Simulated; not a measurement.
# Mg: energies, forces and stress near the listed structure, part 2 of 2

A set of self-consistent runs on Mg under moves of single atoms, further strains and shifts, distortions that keep the symmetry, other functionals, to map its energy surface near the listed cell.

DFT PBEsol, scalar-relativistic, plane waves, PAW.

## 7. A distortion that keeps the symmetry

The change: strain xx, yy, zz, yz, xz, xy = +4.6, +4.6, -4.4, +0.0, +0.0, +0.0 %.

input.yaml

```yaml
crystal:
  lattice:
    - [3.3221341944, 0.0, 0.0]
    - [-1.6610670972, 2.8770526071, 0.0]
    - [0.0, 0.0, 9.8621491774]
  atoms:
    - { symbol: Mg, position: [0.0, 0.0, 0.0] }
    - { symbol: Mg, position: [0.33333333, 0.66666667, 0.25] }
    - { symbol: Mg, position: [0.0, 0.0, 0.5] }
    - { symbol: Mg, position: [0.66666667, 0.33333333, 0.75] }
basis:
  ecutwfc: 420
kpoints:
  mp_grid: { grid: [15, 15, 4] }
hamiltonian:
  xc: pbesol
scf:
  occupations: { method: gaussian, width: 0.1 }
output:
  forces: true
  stress: true
  eigenvalues: true
  populations: true
  write_density: true
  write_potential: true
  elf: true
  volumetric_format: npy
```

On the command line:

```console
> dft run input.yaml --threads 1 --pin off --max-ram 1331MiB --backend cpu --events-out ev --progress --plain --runs-dir out
```

Standard output, shortened:

```text
Warning: RAYON_NUM_THREADS=1 ignored (pool sized by the plan → 1); use --threads N
[...]
Pseudopotentials: kind: paw
Pseudopotential: Mg, paw, valence charge 10, recommended cutoff 420 eV (normal), Mg.paw
Functional definition: PBEsol
[...]
Crystal: 4 atoms, lattice volume = 94.262 Å³
Basis set: ecut = 420 eV, 1833 PW (Γ), exchange–correlation on 48×48×144 points (8 copies of the dense FFT grid, shifted against one another)
Bands: 24, of which v1, the nominal top of the filled ones, is band 20 counted from 1 (19 counted from 0)
Symmetry: 24 space group operations
Space group: P63/mmc (ITA 194), of the structure as read, at distance tolerance 4.6e-5 Å
k-points: 81 of 900
[...]
SCF iter   1: F=—  HF=-7648.103491 eV  |F-HF|=—  |Δ(HF+E_count)|=         —  Δρ=1.97e-3  dr2=1.73e-3  ethr=1.77e-3  ⟨swp⟩=5.7  Hψ=8677  notcnv=0
[...]
SCF iter   6: F=-7648.101583 eV  HF=-7648.101583 eV  |F-HF|=2.15e-9  |Δ(HF+E_count)|=   3.28e-8  Δρ=2.03e-6  dr2=2.68e-9  ethr=2.20e-10  ⟨swp⟩=5.4  Hψ=11163  notcnv=0
[...]
SCF converged after 6 iterations
Free energy (F): -7648.101583 eV
[...]
E sigma→0 (E₀):  -7648.097291 eV
Entropy (-TS):   -0.008585 eV (-2.146 meV/atom)
Fermi energy:    5.370080 eV
[...]
--- Forces (eV/Å), atoms counted from 1 ---
  atom   1  Mg     0.00000000    -0.00000000    -0.00000000
  atom   2  Mg     0.00000000     0.00000000     0.00000000
  atom   3  Mg     0.00000000     0.00000000     0.00000000
  atom   4  Mg     0.00000000    -0.00000000     0.00000000
[...]
--- Stress (GPa, compression-positive) ---
       -2.561814       0.000000       0.000000
        0.000000      -2.561814       0.000000
        0.000000       0.000000       1.668759
  P = ⅓ Tr σ = -1.1516 GPa (-11.516 kbar)
--- Band table (eV; the first three rows and the last of 81) ---
[... band rows left out ...]
[...]
--- Löwdin populations: 4 sites ---
  site symbol       q [e]
     0     Mg      9.4650
     1     Mg      9.4746
     2     Mg      9.4650
     3     Mg      9.4746
  spilling = 0.053022 (of n_electrons = 40.000000)
```

Run time: 18 s. Hardware: 1 thread of an x86-64 CPU, shared host; peak memory 0.42 GiB.

Site by site:

| atom | Löwdin electrons |
| --- | --- |
| Mg1 | 9.46 |
| Mg2 | 9.47 |
| Mg3 | 9.46 |
| Mg4 | 9.47 |

The Löwdin counts miss 2.12 of the 40 electrons, which the atomic orbitals do not span, so they are no charges.

Density in a lattice plane of the grid's cell (edges 3.32 and 9.86 Å, at 0.000 of the third edge), which holds Mg.

Ten even steps from '0' (0.09 e/Å³) to '9' (31.41 e/Å³):
```
10000000
00000000
00000000
00000000
00000000
00000000
00000000
00000000
10000000
92000002
10000000
00000000
00000000
00000000
00000000
00000000
00000000
00000000
10000000
92000002
```
Columns run along the first of these edges and rows up along the second, over one cell in 8 and 20 even steps from the bottom left corner. Atoms in the plane (fractional): Mg at (0.00, 0.00), Mg at (0.00, 0.50).

ELF in the same plane.

Values, 12 rows by 6 columns:
```
0.11 0.07 0.45 0.55 0.45 0.07
0.64 0.62 0.47 0.31 0.47 0.62
0.63 0.57 0.13 0.04 0.14 0.57
0.64 0.62 0.47 0.31 0.47 0.62
0.11 0.07 0.45 0.55 0.45 0.07
0.18 0.39 0.14 0.52 0.14 0.39
0.11 0.07 0.45 0.55 0.45 0.07
0.64 0.62 0.47 0.31 0.47 0.62
0.63 0.57 0.14 0.04 0.13 0.57
0.64 0.62 0.47 0.31 0.47 0.62
0.11 0.07 0.45 0.55 0.45 0.07
0.18 0.39 0.14 0.52 0.14 0.39
```
Columns run along the first of these edges and rows up along the second, over one cell in 6 and 12 even steps from the bottom left corner. Atoms in the plane (fractional): Mg at (0.00, 0.00), Mg at (0.00, 0.50).

Both are smooth fields of the valence electrons: close to the nuclei they are not physical.

Outside the cores ELF peaks at 0.65 between the atoms, 1.8 Å from Mg.

## 8. A change within the space group

What differs from the listed cell: strain xx, yy, zz, yz, xz, xy = +4.9, +4.9, +3.4, +0.0, +0.0, +0.0 %.

Changes to input.yaml since step 7:

```diff
@@ -2,5 +2,5 @@
   lattice:
-    - [3.3221341944, 0.0, 0.0]
-    - [-1.6610670972, 2.8770526071, 0.0]
-    - [0.0, 0.0, 9.8621491774]
+    - [3.3328400986, 0.0, 0.0]
+    - [-1.6664200493, 2.8863241921, 0.0]
+    - [0.0, 0.0, 10.6708383932]
   atoms:
@@ -22,6 +22 @@
   eigenvalues: true
-  populations: true
-  write_density: true
-  write_potential: true
-  elf: true
-  volumetric_format: npy
```

On the command line:

```console
> dft run input.yaml --threads 1 --pin off --max-ram 1331MiB --backend cpu --events-out ev --progress --plain --runs-dir out
```

Standard output, shortened:

```text
Warning: RAYON_NUM_THREADS=1 ignored (pool sized by the plan → 1); use --threads N
[...]
[... 3 set-up lines as earlier in the session ...]
[...]
Crystal: 4 atoms, lattice volume = 102.650 Å³
Basis set: ecut = 420 eV, 2003 PW (Γ), exchange–correlation on 48×48×144 points (8 copies of the dense FFT grid, shifted against one another)
Bands: 24, of which v1, the nominal top of the filled ones, is band 20 counted from 1 (19 counted from 0)
[... 2 set-up lines as earlier in the session ...]
k-points: 81 of 900
[...]
SCF iter   1: F=—  HF=-7648.028151 eV  |F-HF|=—  |Δ(HF+E_count)|=         —  Δρ=1.75e-3  dr2=1.45e-3  ethr=1.77e-3  ⟨swp⟩=5.8  Hψ=8774  notcnv=0
[...]
SCF iter   6: F=-7648.026695 eV  HF=-7648.026695 eV  |F-HF|=2.75e-9  |Δ(HF+E_count)|=   3.63e-8  Δρ=1.86e-6  dr2=3.93e-9  ethr=1.93e-10  ⟨swp⟩=2.4  Hψ=6442  notcnv=0
[...]
SCF converged after 6 iterations
Free energy (F): -7648.026695 eV
[...]
E sigma→0 (E₀):  -7648.021163 eV
Entropy (-TS):   -0.011065 eV (-2.766 meV/atom)
Fermi energy:    4.732583 eV
[...]
--- Forces (eV/Å), atoms counted from 1 ---
  atom   1  Mg     0.00000000     0.00000000     0.00000000
  atom   2  Mg     0.00000000    -0.00000000     0.00000000
  atom   3  Mg     0.00000000     0.00000000     0.00000000
  atom   4  Mg     0.00000000     0.00000000     0.00000000
[...]
--- Stress (GPa, compression-positive) ---
       -3.639879      -0.000000       0.000000
        0.000000      -3.639879       0.000000
        0.000000       0.000000      -3.625978
  P = ⅓ Tr σ = -3.6352 GPa (-36.352 kbar)
--- Band table (eV; the first three rows and the last of 81) ---
[... band rows left out ...]
[...]
```

It took 13 s on 1 thread of an x86-64 CPU, shared host; peak memory 0.44 GiB.

## 9. Summary of results

What follows sums up all 2 parts.

```
step                                          case  energy (meV/atom)  pressure (GPa)  largest force (eV/Å)  gap on the mesh (eV)
   2          a distortion that keeps the symmetry               +0.0             2.5                  0.00                  0.00
   3                a distortion of lower symmetry             +33.7*            -0.3                  0.76                  0.00
   4                a distortion of lower symmetry             +89.5*             6.2                  1.19                  0.00
   5  another functional, on a distorted cell: LDA                n/a            -4.7                  0.00                  0.00
   6                                one atom moved              -17.6             0.2                  0.26                  0.00
   7          a distortion that keeps the symmetry               -9.5            -1.2                  0.00                  0.00
   8               a change within the space group               +9.5            -3.6                  0.00                  0.00
```

Energies are counted from step 2, with the smearing taken to zero; a star marks another k mesh, which can shift energies by itself, so starred rows don't rank against the others. Other atoms or functionals have another zero of energy (n/a). A gap of 0.00 means none on the mesh at this level.

**Reading.** Among the distorted cells of the listed formula and level the largest force, 1.19 eV/Å, comes in step 4, shared by 2 atoms. The pressure is 6.2 GPa in the smallest cell and -3.6 GPa in the largest; between them shape and moved atoms count too. The distorted cells of the listed formula and level show no gap on the mesh.
